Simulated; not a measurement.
# InSe: response to strain

Aim: deform InSe (zz strain of -2 %) and compute stress, forces and field gradients with LAPW, PAW and all-electron datasets made for the crystal.

Computed with an electronic-structure code (DFT PBEsol, scalar-relativistic, unless a step's input says otherwise).

## Step 1: The starting structure

It takes space group C2/m (No. 12, monoclinic). The conventional cell has a = 11.736 Å, b = 4.110 Å, c = 4.610 Å, α = 90.00°, β = 110.30°, γ = 90.00°. Around In (site symmetry m) lie 3 Se at 2.58 to 2.78 Å and 1 In at 2.74 Å. Se (site symmetry m) is surrounded by 3 In at 2.58 to 2.78 Å.

Coordinates:

```
CELL_PARAMETERS angstrom
5.86790 -2.05500 0.00000
5.86790 2.05500 0.00000
-1.59942 0.00000 4.32366
ATOMIC_POSITIONS crystal
In 0.88400 0.88400 0.00500
In 0.11600 0.11600 0.99500
Se 0.66000 0.66000 0.64200
Se 0.34000 0.34000 0.35800
```

Atoms are numbered in the order of the input: In1, In2, Se3, Se4.

## Step 2: After the deformation

Space group C2/m before, C2/m after.

## Step 3: Full-potential LAPW

input.yaml

```yaml
crystal:
  lattice:
    - [5.8679026766, -2.055, 0.0]
    - [5.8679026766, 2.055, 0.0]
    - [-1.5994156962, 0.0, 4.2371832783]
  atoms:
    - { symbol: In, position: [0.884, 0.884, 0.005] }
    - { symbol: In, position: [0.116, 0.116, 0.995] }
    - { symbol: Se, position: [0.66, 0.66, 0.642] }
    - { symbol: Se, position: [0.34, 0.34, 0.358] }
kpoints:
  mp_grid: { grid: [7, 7, 6] }
  band_path:
    path:
      - [0.0, 0.0, 0.0]
      - [-0.2850306541, 0.2850306541, 0.0]
      - [-0.7149693459, -0.2850306541, 0.0]
      - [-0.5, -0.5, 0.0]
      - [0.0, 0.0, 0.0]
      - [-0.5, -0.5, 0.5]
      - [-0.747025957, -0.252974043, 0.5]
      - [-0.252974043, 0.252974043, 0.5]
      - [0.0, 0.0, 0.5]
    npoints: 5
scf:
  occupations: { method: fermi_dirac, width: 0.02 }
hamiltonian:
  xc: pbesol
  pseudopotentials: { kind: all_electron, lapw: { basis_error: 0.0005 } }
output:
  forces: true
  stress: true
  eigenvalues: true
```

The run is started by

```bash
> dft run input.yaml --threads 1 --pin off --max-ram 6144MiB --backend cpu --events-out ev --progress --plain --runs-dir out
```

The log of the run, shortened:

```text
LAPW: plane waves up to 9.115 Å⁻¹, error target 5.0e-4 eV per atom; small_component_spin mean_spin; Se in spheres of 1.236 Å, 24 of its electrons in bands, Dirac shells []; In in spheres of 1.325 Å, 21 of its electrons in bands, Dirac shells []
[...]
Pseudopotentials: kind: all_electron
Pseudopotential: In, LAPW, valence charge 21, Koelling and Harmon's equation, gaussian nucleus
Pseudopotential: Se, LAPW, valence charge 24, Koelling and Harmon's equation, gaussian nucleus
Functional definition: PBEsol
[...]
Crystal: 4 atoms, lattice volume = 102.188 Å³
Basis set: ecut = 316.5116299326345 eV, 1307 PW (Γ), FFT grids on a1−a2, a2, a3, exchange–correlation at level 2
Bands: 54, of which v1, the nominal top of the filled ones, is band 45 counted from 1 (44 counted from 0)
Symmetry: 4 space group operations
Space group: C2/m (ITA 12), of the structure as read, at distance tolerance 4.7e-5 Å
k-points: 88 of 294
[...]
SCF iter   1: F=—  HF=-452110.998193 eV  |F-HF|=—  |Δ(HF+E_count)|=         —  Δρ=2.68e-2  dr2=1.37e0  ethr=1.53e-3  ⟨swp⟩=2.0  Hψ=29981  notcnv=0
[...]
the basis was enlarged: its passes take 685.4 KiB over the memory plan, 1 of 1 planned eigensolver slots
[...]
SCF iter   9: F=-452110.525626 eV  HF=-452110.525626 eV  |F-HF|=4.48e-9  |Δ(HF+E_count)|=   1.63e-7  Δρ=3.71e-6  dr2=2.08e-8  ethr=2.25e-10  ⟨swp⟩=3.0  Hψ=14232  notcnv=0
[...]
NSCF: frozen V_eff on 41 k-points
SCF converged after 9 iterations
Free energy (F): -452110.525626 eV
[...]
E sigma→0 (E₀):  -452110.525626 eV
Fermi energy:    11.065895 eV
[...]
--- Forces (eV/Å), atoms counted from 1 ---
  atom   1  In    -0.00197295    -0.00000000     0.50211306
  atom   2  In     0.00197295     0.00000000    -0.50211306
  atom   3  Se    -0.78175870     0.00000000    -0.23716401
  atom   4  Se     0.78175870    -0.00000000     0.23716401
[...]
--- Stress (GPa, compression-positive) ---
        2.867110      -0.000000       2.641238
       -0.000000      -0.784489       0.000000
        2.641238       0.000000       0.754755
  P = ⅓ Tr σ = 0.9458 GPa (9.458 kbar)
--- Band table (eV; the first three rows and the last of 88) ---
[...]
```

Wall time 3.3 min (1 thread of Arm Neoverse V1, shared host); peak memory 1.1 GiB.

In short: pressure 0.95 GPa; gap 0.86 eV; largest force 0.817 eV/Å.

## Step 4: PAW on the default files

input.yaml

```yaml
crystal:
  lattice:
    - [5.8679026766, -2.055, 0.0]
    - [5.8679026766, 2.055, 0.0]
    - [-1.5994156962, 0.0, 4.2371832783]
  atoms:
    - { symbol: In, position: [0.884, 0.884, 0.005] }
    - { symbol: In, position: [0.116, 0.116, 0.995] }
    - { symbol: Se, position: [0.66, 0.66, 0.642] }
    - { symbol: Se, position: [0.34, 0.34, 0.358] }
kpoints:
  mp_grid: { grid: [7, 7, 6] }
scf:
  occupations: { method: fermi_dirac, width: 0.02 }
hamiltonian:
  xc: pbesol
  pseudopotentials: { kind: paw }
output:
  forces: true
  stress: true
  eigenvalues: true
  efg: { contact_densities: true }
```

The run is started by

```bash
> dft run input.yaml --threads 1 --pin off --max-ram 6144MiB --backend cpu --events-out ev --progress --plain --runs-dir out
```

The log of the run, shortened:

```text
In: output.efg is read without spin–orbit coupling, which moves field gradients at and beside such atoms by some per cent and up to a factor of two; PAW files take it under magnetization.noncollinear and magnetization.spin_orbit
[...]
Pseudopotentials: kind: paw
Pseudopotential: In, paw, valence charge 13, recommended cutoff 420 eV (normal)
Pseudopotential: Se, paw, valence charge 16, recommended cutoff 420 eV (normal)
Functional definition: PBEsol
[...]
Crystal: 4 atoms, lattice volume = 102.188 Å³
Basis set: ecut = 420 eV, 2011 PW (Γ), exchange–correlation on 90×90×64 points (8 copies of the dense FFT grid, shifted against one another)
Bands: 35, of which v1, the nominal top of the filled ones, is band 29 counted from 1 (28 counted from 0)
Symmetry: 4 space group operations
Space group: C2/m (ITA 12), of the structure as read, at distance tolerance 4.7e-5 Å
k-points: 88 of 294
[...]
--- Stress (GPa, compression-positive) ---
        2.856583      -0.000000       2.642817
       -0.000000      -0.795798       0.000000
        2.642816       0.000000       0.746141
  P = ⅓ Tr σ = 0.9356 GPa (9.356 kbar)
--- PAW observables at the nuclei: V_zz in 10²¹ V/m², potentials from the cell's mean, atoms counted from 1 ---
  atom   1  In V_zz =   -18.439055   η = 0.0323   by run symmetry: allowed
            electrostatic potential = -7937.641065 V   contact ρ = 1131374.055616 e/Å³
  atom   2  In V_zz =   -18.439055   η = 0.0323   by run symmetry: allowed
            electrostatic potential = -7937.641065 V   contact ρ = 1131374.055616 e/Å³
  atom   3  Se V_zz =    +7.805450   η = 0.5102   by run symmetry: allowed
            electrostatic potential = -4711.699847 V   contact ρ = 262403.045485 e/Å³
  atom   4  Se V_zz =    +7.805450   η = 0.5102   by run symmetry: allowed
            electrostatic potential = -4711.699847 V   contact ρ = 262403.045485 e/Å³
--- Band table (eV; the first three rows and the last of 88) ---
[...]
```

It took 24 s on 1 thread of Arm Neoverse V1, shared host; peak memory 0.57 GiB.

Read from it: pressure 0.94 GPa; gap on the k mesh 0.88 eV; largest force 0.817 eV/Å; Vzz In1 -18.44 (η = 0.03), Se3 7.81 (η = 0.51) (10²¹ V/m²).

## Step 5: All-electron PAW on datasets made for the crystal

Edit input.yaml of step 4 so:

```diff
@@ -16,3 +16,3 @@
   xc: pbesol
-  pseudopotentials: { kind: paw }
+  pseudopotentials: { kind: all_electron, datasets: crystal }
 output:
```

The run is started by

```bash
> dft run input.yaml --threads 1 --pin off --max-ram 6144MiB --backend cpu --events-out ev --progress --plain --runs-dir out
```

The log of the run, shortened:

```text
[...]
In: output.efg is read without spin–orbit coupling, which moves field gradients at and beside such atoms by some per cent and up to a factor of two; PAW files take it under magnetization.noncollinear and magnetization.spin_orbit
[...]
Pseudopotentials: kind: all_electron
Pseudopotential: In, paw, valence charge 21, recommended cutoff 240 eV (normal), Koelling and Harmon's equation, gaussian nucleus
Pseudopotential: Se, paw, valence charge 16, recommended cutoff 240 eV (normal), Koelling and Harmon's equation, gaussian nucleus
Functional definition: PBEsol
[...]
Crystal: 4 atoms, lattice volume = 102.188 Å³
Basis set: ecut = 240 eV, 861 PW (Γ), exchange–correlation on 64×64×48 points (8 copies of the dense FFT grid, shifted against one another)
Bands: 23, of which v1, the nominal top of the filled ones, is band 19 counted from 1 (18 counted from 0)
[...]
--- PAW observables at the nuclei: V_zz in 10²¹ V/m², potentials from the cell's mean, atoms counted from 1 ---
  atom   1  In V_zz =   -18.384884   η = 0.0314   by run symmetry: allowed
            electrostatic potential = -7935.667453 V   contact ρ = 1131304.139976 e/Å³
  atom   2  In V_zz =   -18.384884   η = 0.0314   by run symmetry: allowed
            electrostatic potential = -7935.667453 V   contact ρ = 1131304.139976 e/Å³
  atom   3  Se V_zz =    +7.872355   η = 0.5126   by run symmetry: allowed
            electrostatic potential = -4710.052148 V   contact ρ = 262471.012517 e/Å³
  atom   4  Se V_zz =    +7.872355   η = 0.5126   by run symmetry: allowed
            electrostatic potential = -4710.052148 V   contact ρ = 262471.012517 e/Å³
--- Band table (eV; the first three rows and the last of 88) ---
  k-point 0: bands = ["-4.0861", "-4.0221", "-3.7041", "-3.6856", "-3.6393", "-3.6348", "-3.6130", "-3.5577", "-3.5260", "-3.3779", "-2.9684", "-0.8534", "5.8925", "6.4996", "6.5047", "7.7611", "8.1872", "8.8625", "9.3758", "13.4239"]
[...]
```

It took 31 s on 1 thread of Arm Neoverse V1, shared host; peak memory 0.78 GiB.

This run gives: pressure 0.94 GPa; gap on the k mesh 0.88 eV; largest force 0.817 eV/Å; Vzz In1 -18.38 (η = 0.03), Se3 7.87 (η = 0.51) (10²¹ V/m²).

## Step 6: Side by side

Stress (GPa, compression positive):

| method | xx | yy | zz | yz | xz | xy |
| --- | --- | --- | --- | --- | --- | --- |
| LAPW | 2.87 | -0.78 | 0.75 | 0.00 | 2.64 | 0.00 |
| PAW | 2.86 | -0.80 | 0.75 | 0.00 | 2.64 | 0.00 |
| crystal datasets | 2.87 | -0.79 | 0.75 | 0.00 | 2.64 | 0.00 |

Forces (eV/Å):

| atom | LAPW x | LAPW y | LAPW z | PAW x | PAW y | PAW z | crystal datasets x | crystal datasets y | crystal datasets z |
| --- | --- | --- | --- | --- | --- | --- | --- | --- | --- |
| In1 | -0.002 | 0.000 | 0.502 | -0.002 | 0.000 | 0.503 | -0.002 | 0.000 | 0.502 |
| In2 | 0.002 | 0.000 | -0.502 | 0.002 | 0.000 | -0.503 | 0.002 | 0.000 | -0.502 |
| Se3 | -0.782 | 0.000 | -0.237 | -0.782 | 0.000 | -0.236 | -0.782 | 0.000 | -0.237 |
| Se4 | 0.782 | 0.000 | 0.237 | 0.782 | 0.000 | 0.236 | 0.782 | 0.000 | 0.237 |

```
          method  pressure (GPa)  gap on the k mesh (eV)  largest force (eV/Å)  Vzz In1 (10²¹ V/m²)  Vzz Se3 (10²¹ V/m²)  SCF cycles, all passes
            LAPW            0.95                    0.88                 0.817                    –                    –                       9
             PAW            0.94                    0.88                 0.817               -18.44                 7.81                       6
crystal datasets            0.94                    0.88                 0.817               -18.38                 7.87                       9
```

## Step 7: Outcome

```
                                 quantity                                           value
                                 pressure  LAPW 0.95, PAW 0.94, crystal datasets 0.94 GPa
largest shear or deviatoric stress (LAPW)                                        2.64 GPa
```

The largest part of the stress beyond the pressure is 2.64 GPa in size, in the xz component; the atoms are carried along and not relaxed. No run of the undeformed cell stands beside it, so the pressure holds what the given cell had before the change. PAW: stress within 0.01 GPa of LAPW, forces within 1 meV/Å. Crystal datasets: stress within 0.01 GPa of LAPW, forces within 1 meV/Å.
